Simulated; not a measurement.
# CH3BrFGaO: single points with varied inputs, part 2 of 2

Gaussian basis; the settings change from run to run.

## 6. revPBE0/def2-mTZVPP

Options: finite nuclei.

Contents of in.yaml:

```yaml
crystal:
  periodic: [false, false, false]
  atoms:
    - {symbol: O, position_ang: [-0.132437, 1.204596, 1.803039]}
    - {symbol: Ga, position_ang: [0.437908, -0.137240, 0.804137]}
    - {symbol: F, position_ang: [1.551239, -1.199853, 1.634353]}
    - {symbol: C, position_ang: [-0.039493, -0.525410, -1.056133]}
    - {symbol: Br, position_ang: [-1.284148, 0.818082, -1.708548]}
    - {symbol: H, position_ang: [-0.742874, 1.780435, 1.334637]}
    - {symbol: H, position_ang: [0.829586, -0.504667, -1.710937]}
    - {symbol: H, position_ang: [-0.527681, -1.492943, -1.156348]}
basis:
  gaussian: {orbitals: def2-mTZVPP, nuclear_model: gaussian}
hamiltonian: {xc: {name: revPBE0}}
output: {forces: true}
```

The run is started by

```console
dft run in.yaml --threads 4 --pin off --events-out ev --progress --plain --max-ram 10444MiB
```

Log:

```text
Functional definition: revPBE0
  name "revPBE0"
  cite "Zhang & Yang, Phys. Rev. Lett. 80, 890 (1998) doi:10.1103/PhysRevLett.80.890"
  cite "Adamo & Barone, J. Chem. Phys. 110, 6158 (1999) doi:10.1063/1.478522"
  cite "Perdew, Burke & Ernzerhof, Phys. Rev. Lett. 77, 3865 (1996) doi:10.1103/PhysRevLett.77.3865"
  parameter a = 0.25
  parameter kappa = 1.245
  parameter beta = 0.06672455060314922
  exchange = (1 - a)*pbe_x(kappa = kappa, mu = beta*pi^2/3) + a*exact_x
  correlation = pbe_c(beta = beta)
1398 factors; integrals over basis functions are off by at most 5.9e-4 eV
mean field evaluation 1: about -128257.3667 eV, gradient 7.5e1 eV
mean field evaluation 2: about -128237.9557 eV, gradient 1.3e2 eV
mean field evaluation 4: about -128266.3718 eV, gradient 7.7e0 eV
mean field evaluation 8: about -128266.5624 eV, gradient 4.0e-1 eV
mean field evaluation 16: about -128266.5626 eV, gradient 1.5e-4 eV
mean field -128266.56264133 eV, -4713.7092348702 hartree, gradient 2.8e-5 eV, S^2 0.000000; 0 other end points of the search recorded, 0 dependent functions left out
the calculation of the forces begins
reference -128266.56267650 eV, -4713.7092361624 hartree; 46, 46 occupied and 108, 108 virtual orbitals, 1398 factors
Total energy: -128266.56267650 eV, -4713.7092361624 hartree
Atom 0 at    -0.132437     1.204596     1.803039 Å, force    -0.083015     0.213475     0.175958 eV/Å
Atom 1 at     0.437908    -0.137240     0.804137 Å, force    -0.029702    -0.020572    -0.106275 eV/Å
Atom 2 at     1.551239    -1.199853     1.634353 Å, force     0.210919    -0.200993     0.157053 eV/Å
Atom 3 at    -0.039493    -0.525410    -1.056133 Å, force     0.093203    -0.167419    -0.073315 eV/Å
Atom 4 at    -1.284148     0.818082    -1.708548 Å, force    -0.198604     0.195658    -0.136755 eV/Å
Atom 5 at    -0.742874     1.780435     1.334637 Å, force    -0.025383     0.046060     0.020654 eV/Å
Atom 6 at     0.829586    -0.504667    -1.710937 Å, force     0.042099    -0.014500    -0.029106 eV/Å
Atom 7 at    -0.527681    -1.492943    -1.156348 Å, force    -0.009518    -0.051711    -0.008215 eV/Å
Dipole moment:    -0.169507    -0.032530    -0.473640 e Å
```

Run time: 3.4 s. Hardware: 4 threads of Arm Neoverse V1, shared host.

Largest force 0.331 eV/Å, dipole 2.42 D.

## 7. BLYP/def2-TZVP

Options: high accuracy.

Changes to in.yaml since step 6:

```diff
@@ -12,4 +12,4 @@
 basis:
-  gaussian: {orbitals: def2-mTZVPP, nuclear_model: gaussian}
-hamiltonian: {xc: {name: revPBE0}}
-output: {forces: true}
+  gaussian: {orbitals: def2-TZVP}
+hamiltonian: {xc: {name: BLYP}}
+accuracy: high
```

Launched as before.

Log:

```text
Functional definition: BLYP
  name "BLYP"
  cite "Becke, Phys. Rev. A 38, 3098 (1988) doi:10.1103/PhysRevA.38.3098"
  cite "Lee, Yang & Parr, Phys. Rev. B 37, 785 (1988) doi:10.1103/PhysRevB.37.785"
  parameter beta = 0.0042
  parameter a = 0.04918
  parameter b = 0.132
  parameter c = 0.2533
  parameter d = 0.349
  exchange = b88_x(beta = beta)
  correlation = lyp_c(a = a, b = b, c = c, d = d)
3455 factors; integrals over basis functions are off by at most 4.4e-8 eV
mean field evaluation 1: about -128260.8369 eV, gradient 1.1e2 eV
mean field evaluation 2: about -128170.0451 eV, gradient 2.3e2 eV
mean field evaluation 4: about -128278.7869 eV, gradient 2.8e1 eV
mean field evaluation 8: about -128280.4202 eV, gradient 3.4e-1 eV
mean field evaluation 16: about -128280.4167 eV, gradient 2.6e-4 eV
mean field -128280.41668244 eV, -4714.2183614902 hartree, gradient 4.3e-8 eV, S^2 0.000000; 0 other end points of the search recorded, 0 dependent functions left out
reference -128280.41673818 eV, -4714.2183635386 hartree; 46, 46 occupied and 161, 161 virtual orbitals, 3455 factors
Total energy: -128280.41673818 eV, -4714.2183635386 hartree
```

Wall time 9 s (4 threads of Arm Neoverse V1, shared host); peak memory 0.93 GiB.

## 8. RPA/ANO-RCC-VTZP

Options: a grid of angular degree 47, correlated electrons set to all.

Changes to in.yaml since step 7:

```diff
@@ -12,4 +12,4 @@
 basis:
-  gaussian: {orbitals: def2-TZVP}
-hamiltonian: {xc: {name: BLYP}}
-accuracy: high
+  gaussian: {orbitals: ANO-RCC-VTZP, final_grid: {core_spheres: 20, valence_spheres: 16, degree: 47}}
+hamiltonian: {xc: {name: HF}}
+correlation: {method: rpa, electrons: all}
```

Launched as before.

Log:

```text
Functional definition: HF
  name "HF"
  cite "Fock, Z. Phys. 61, 126 (1930) doi:10.1007/BF01340294"
  parent pbe
  exchange = exact_x
  correlation = 0
1380 factors; integrals over basis functions are off by at most 9.8e-4 eV
mean field evaluation 1: about -129546.1626 eV, gradient 5.0e1 eV
mean field evaluation 2: about -129546.3777 eV, gradient 5.0e1 eV
mean field evaluation 4: about -129550.8196 eV, gradient 4.0e0 eV
mean field evaluation 8: about -129550.8787 eV, gradient 5.8e-1 eV
mean field -129550.87946125 eV, -4760.9070074610 hartree, gradient 2.4e-6 eV, S^2 0.000000; 0 other end points of the search recorded, 0 dependent functions left out
reference -129550.87946125 eV, -4760.9070074610 hartree; 46, 46 occupied and 172, 172 virtual orbitals, 1380 factors
Total energy: -129600.01681832 eV, -4762.7127720268 hartree
Relativity: scalar
```

Wall time 13 s (4 threads of Arm Neoverse V1, shared host); peak memory 0.69 GiB.

## 9. wB97X/def2-TZVPP

Set apart from the defaults: the search for lower states set to full.

Changes to in.yaml since step 8:

```diff
@@ -12,4 +12,4 @@
 basis:
-  gaussian: {orbitals: ANO-RCC-VTZP, final_grid: {core_spheres: 20, valence_spheres: 16, degree: 47}}
-hamiltonian: {xc: {name: HF}}
-correlation: {method: rpa, electrons: all}
+  gaussian: {orbitals: def2-TZVPP}
+hamiltonian: {xc: {name: wB97X}}
+scf: {lower_state_search: full}
```

The command is unchanged.

Log:

```text
Functional definition: wB97X
  name "wB97X"
  cite "Chai & Head-Gordon, J. Chem. Phys. 128, 084106 (2008) doi:10.1063/1.2834918"
  cite "Becke, J. Chem. Phys. 107, 8554 (1997) doi:10.1063/1.475007"
  parameter omega = 0.3/bohr
  parameter cx = 0.157706
  parameter cx1 = 0.726479
  parameter cx2 = 1.04760
  parameter cx3 = -5.70635
  parameter cx4 = 13.2794
  parameter css1 = -4.33879
  parameter css2 = 18.2308
  parameter css3 = -31.7430
  parameter css4 = 17.2901
  parameter cos1 = 2.37031
  parameter cos2 = -11.3995
  parameter cos3 = 6.58405
  parameter cos4 = -3.78132
  # The coefficients of nought are those of the uniform gas.
  exchange = spin_sum(e_x_unif_sr(omega)*poly(b97_u_x, 1 - cx, cx1, cx2, cx3, cx4)) + cx*exact_x_sr(omega)
      + exact_x_lr(omega)
  correlation = spin_sum(e_c_pw_same_spin*poly(b97_u_same, 1, css1, css2, css3, css4))
      + integral(e_c_pw_opposite_spin*poly(b97_u_opposite, 1, cos1, cos2, cos3, cos4))
1475 factors; their error is unknown
288 factors; integrals over basis functions are off by at most 2.2e-5 eV
mean field evaluation 1: about -128271.9951 eV, gradient 6.8e1 eV
mean field evaluation 2: about -128268.2195 eV, gradient 8.9e1 eV
mean field evaluation 4: about -128279.2217 eV, gradient 2.7e0 eV
mean field evaluation 8: about -128279.2405 eV, gradient 8.4e-2 eV
mean field evaluation 16: about -128279.6223 eV, gradient 3.8e-4 eV
mean field -128279.62228013 eV, -4714.1891677437 hartree, gradient 4.6e-5 eV, S^2 0.000000; 0 other end points of the search recorded, 0 dependent functions left out
reference -128279.62224778 eV, -4714.1891665552 hartree; 46, 46 occupied and 185, 185 virtual orbitals, 1475 factors
Total energy: -128279.62224778 eV, -4714.1891665552 hartree
```

It took 11 s on 4 threads of Arm Neoverse V1, shared host; peak memory 0.76 GiB.

## 10. wPBEh/cc-pVTZ-DK

Set apart from the defaults: multiplicity 3, atoms shaken by 0.15 Å.

Contents of in.yaml:

```yaml
crystal:
  periodic: [false, false, false]
  atoms:
    - {symbol: O, position_ang: [-0.287919, 1.302989, 1.786621]}
    - {symbol: Ga, position_ang: [0.276915, -0.020404, 0.725153]}
    - {symbol: F, position_ang: [1.571455, -1.389845, 1.561921]}
    - {symbol: C, position_ang: [-0.086348, -0.406039, -1.211406]}
    - {symbol: Br, position_ang: [-1.177257, 0.642599, -1.913523]}
    - {symbol: H, position_ang: [-0.905161, 1.882978, 1.578423]}
    - {symbol: H, position_ang: [0.694348, -0.751557, -1.679758]}
    - {symbol: H, position_ang: [-0.608787, -1.602996, -1.134635]}
basis:
  gaussian: {orbitals: cc-pVTZ-DK}
magnetization: {spin_polarized: true, initial_magnetization: 2}
hamiltonian: {xc: {name: wPBEh}}
output: {forces: true}
```

Launched as before.

Log:

```text
Functional definition: wPBEh
  name "wPBEh"
  cite "Heyd, Scuseria & Ernzerhof, J. Chem. Phys. 118, 8207 (2003) doi:10.1063/1.1564060"
  cite "Krukau, Vydrov, Izmaylov & Scuseria, J. Chem. Phys. 125, 224106 (2006) doi:10.1063/1.2404663"
  cite "Heyd & Scuseria, J. Chem. Phys. 120, 7274 (2004) doi:10.1063/1.1668634"
  cite "Ernzerhof & Perdew, J. Chem. Phys. 109, 3313 (1998) doi:10.1063/1.476928"
  cite "Perdew, Burke & Ernzerhof, Phys. Rev. Lett. 77, 3865 (1996) doi:10.1103/PhysRevLett.77.3865"
  parent pbe
  parameter a = 0.25
  parameter omega = 0.11/bohr
  exchange = wpbe_x - a*pbe_x_sr(omega) + a*exact_x_sr(omega)
  correlation = pbe_c
1499 factors; their error is unknown
102 factors; integrals over basis functions are off by at most 2.9e-7 eV
mean field evaluation 1: about -129629.9091 eV, gradient 6.5e1 eV
mean field evaluation 2: about -129417.3360 eV, gradient 2.0e2 eV
mean field evaluation 4: about -129635.7383 eV, gradient 4.8e1 eV
mean field evaluation 8: about -129646.2806 eV, gradient 2.0e0 eV
mean field evaluation 16: about -129646.8427 eV, gradient 7.0e-2 eV
mean field evaluation 32: about -129643.8215 eV, gradient 1.8e1 eV
mean field -129646.84270308 eV, -4764.4335915519 hartree, gradient 2.4e-5 eV, S^2 2.008887; 5 other end points of the search recorded, 0 dependent functions left out
the calculation of the forces begins
reference -129646.84275017 eV, -4764.4335932825 hartree; 47, 45 occupied and 171, 173 virtual orbitals, 1499 factors
Total energy: -129646.84275017 eV, -4764.4335932825 hartree
Relativity: scalar
Atom 0 at    -0.287919     1.302989     1.786621 Å, force     4.169036    -3.482822     1.828904 eV/Å
Atom 1 at     0.276915    -0.020404     0.725153 Å, force     1.896139    -1.390029     3.687609 eV/Å
Atom 2 at     1.571455    -1.389845     1.561921 Å, force    -0.852142     0.874301    -0.889826 eV/Å
Atom 3 at    -0.086348    -0.406039    -1.211406 Å, force    -2.797753    -7.502107     1.763594 eV/Å
Atom 4 at    -1.177257     0.642599    -1.913523 Å, force    -3.927668     4.476596    -2.908482 eV/Å
Atom 5 at    -0.905161     1.882978     1.578423 Å, force    -4.581582     4.287227    -1.620809 eV/Å
Atom 6 at     0.694348    -0.751557    -1.679758 Å, force     5.142514    -0.498665    -2.701218 eV/Å
Atom 7 at    -0.608787    -1.602996    -1.134635 Å, force     0.951455     3.235500     0.840228 eV/Å
Dipole moment:    -0.715076     0.307136    -1.241318 e Å
```

It took 20 s on 4 threads of Arm Neoverse V1, shared host; peak memory 1.1 GiB.

Largest force 8.199 eV/Å, dipole 7.04 D, ⟨S²⟩ 2.009.

## 11. The runs in one table

```tsv
level	charge	multiplicity	geometry	functions	energy (eV)	time
B3LYP/def2-TZVPD	0	1	shaken	255	-128280.083	9 s
PBE-QIDH/cc-pVTZ	0	3	relaxed	218	-128235.208	72 s
BHLYP/aug-cc-pVTZ	0	3	shaken	325	-128271.788	75 s
rPW86-PBE/x2c-TZVPPall	0	1	scaled	231	-129728.664	12 s
revPBE0/def2-mTZVPP	0	1	relaxed	154	-128266.563	3.4 s
BLYP/def2-TZVP	0	1	relaxed	207	-128280.417	9 s
RPA/ANO-RCC-VTZP	0	1	relaxed	218	-129600.017	13 s
wB97X/def2-TZVPP	0	1	relaxed	231	-128279.622	11 s
wPBEh/cc-pVTZ-DK	0	3	shaken	218	-129646.843	20 s
```

## 12. Results

The summary covers parts 1 to 2.

```
                                         quantity                       value
                                             runs                           9
                                         quickest  revPBE0/def2-mTZVPP, 3.4 s
                                          slowest     BHLYP/aug-cc-pVTZ, 75 s
spread of total energies, same state and geometry                   1333.5 eV
```

What this shows: BHLYP/aug-cc-pVTZ took 22 times as long as revPBE0/def2-mTZVPP. The jobs differ in tasks and options as well as level. Total energies at one charge and spin differ by 1333 eV between levels, so only differences within one level mean anything. Some of these runs are scalar-relativistic and others not, which shifts the totals of all-electron atoms past neon by several eV an atom and more; core potentials, where a basis has them, take the core out of the total altogether. At the PBE0-D4/def2-TZVP geometry and in the same state, the sound runs without point charges leave forces up to 0.33 eV/Å (revPBE0/def2-mTZVPP), against 5.0 eV/Å where the atoms were moved.
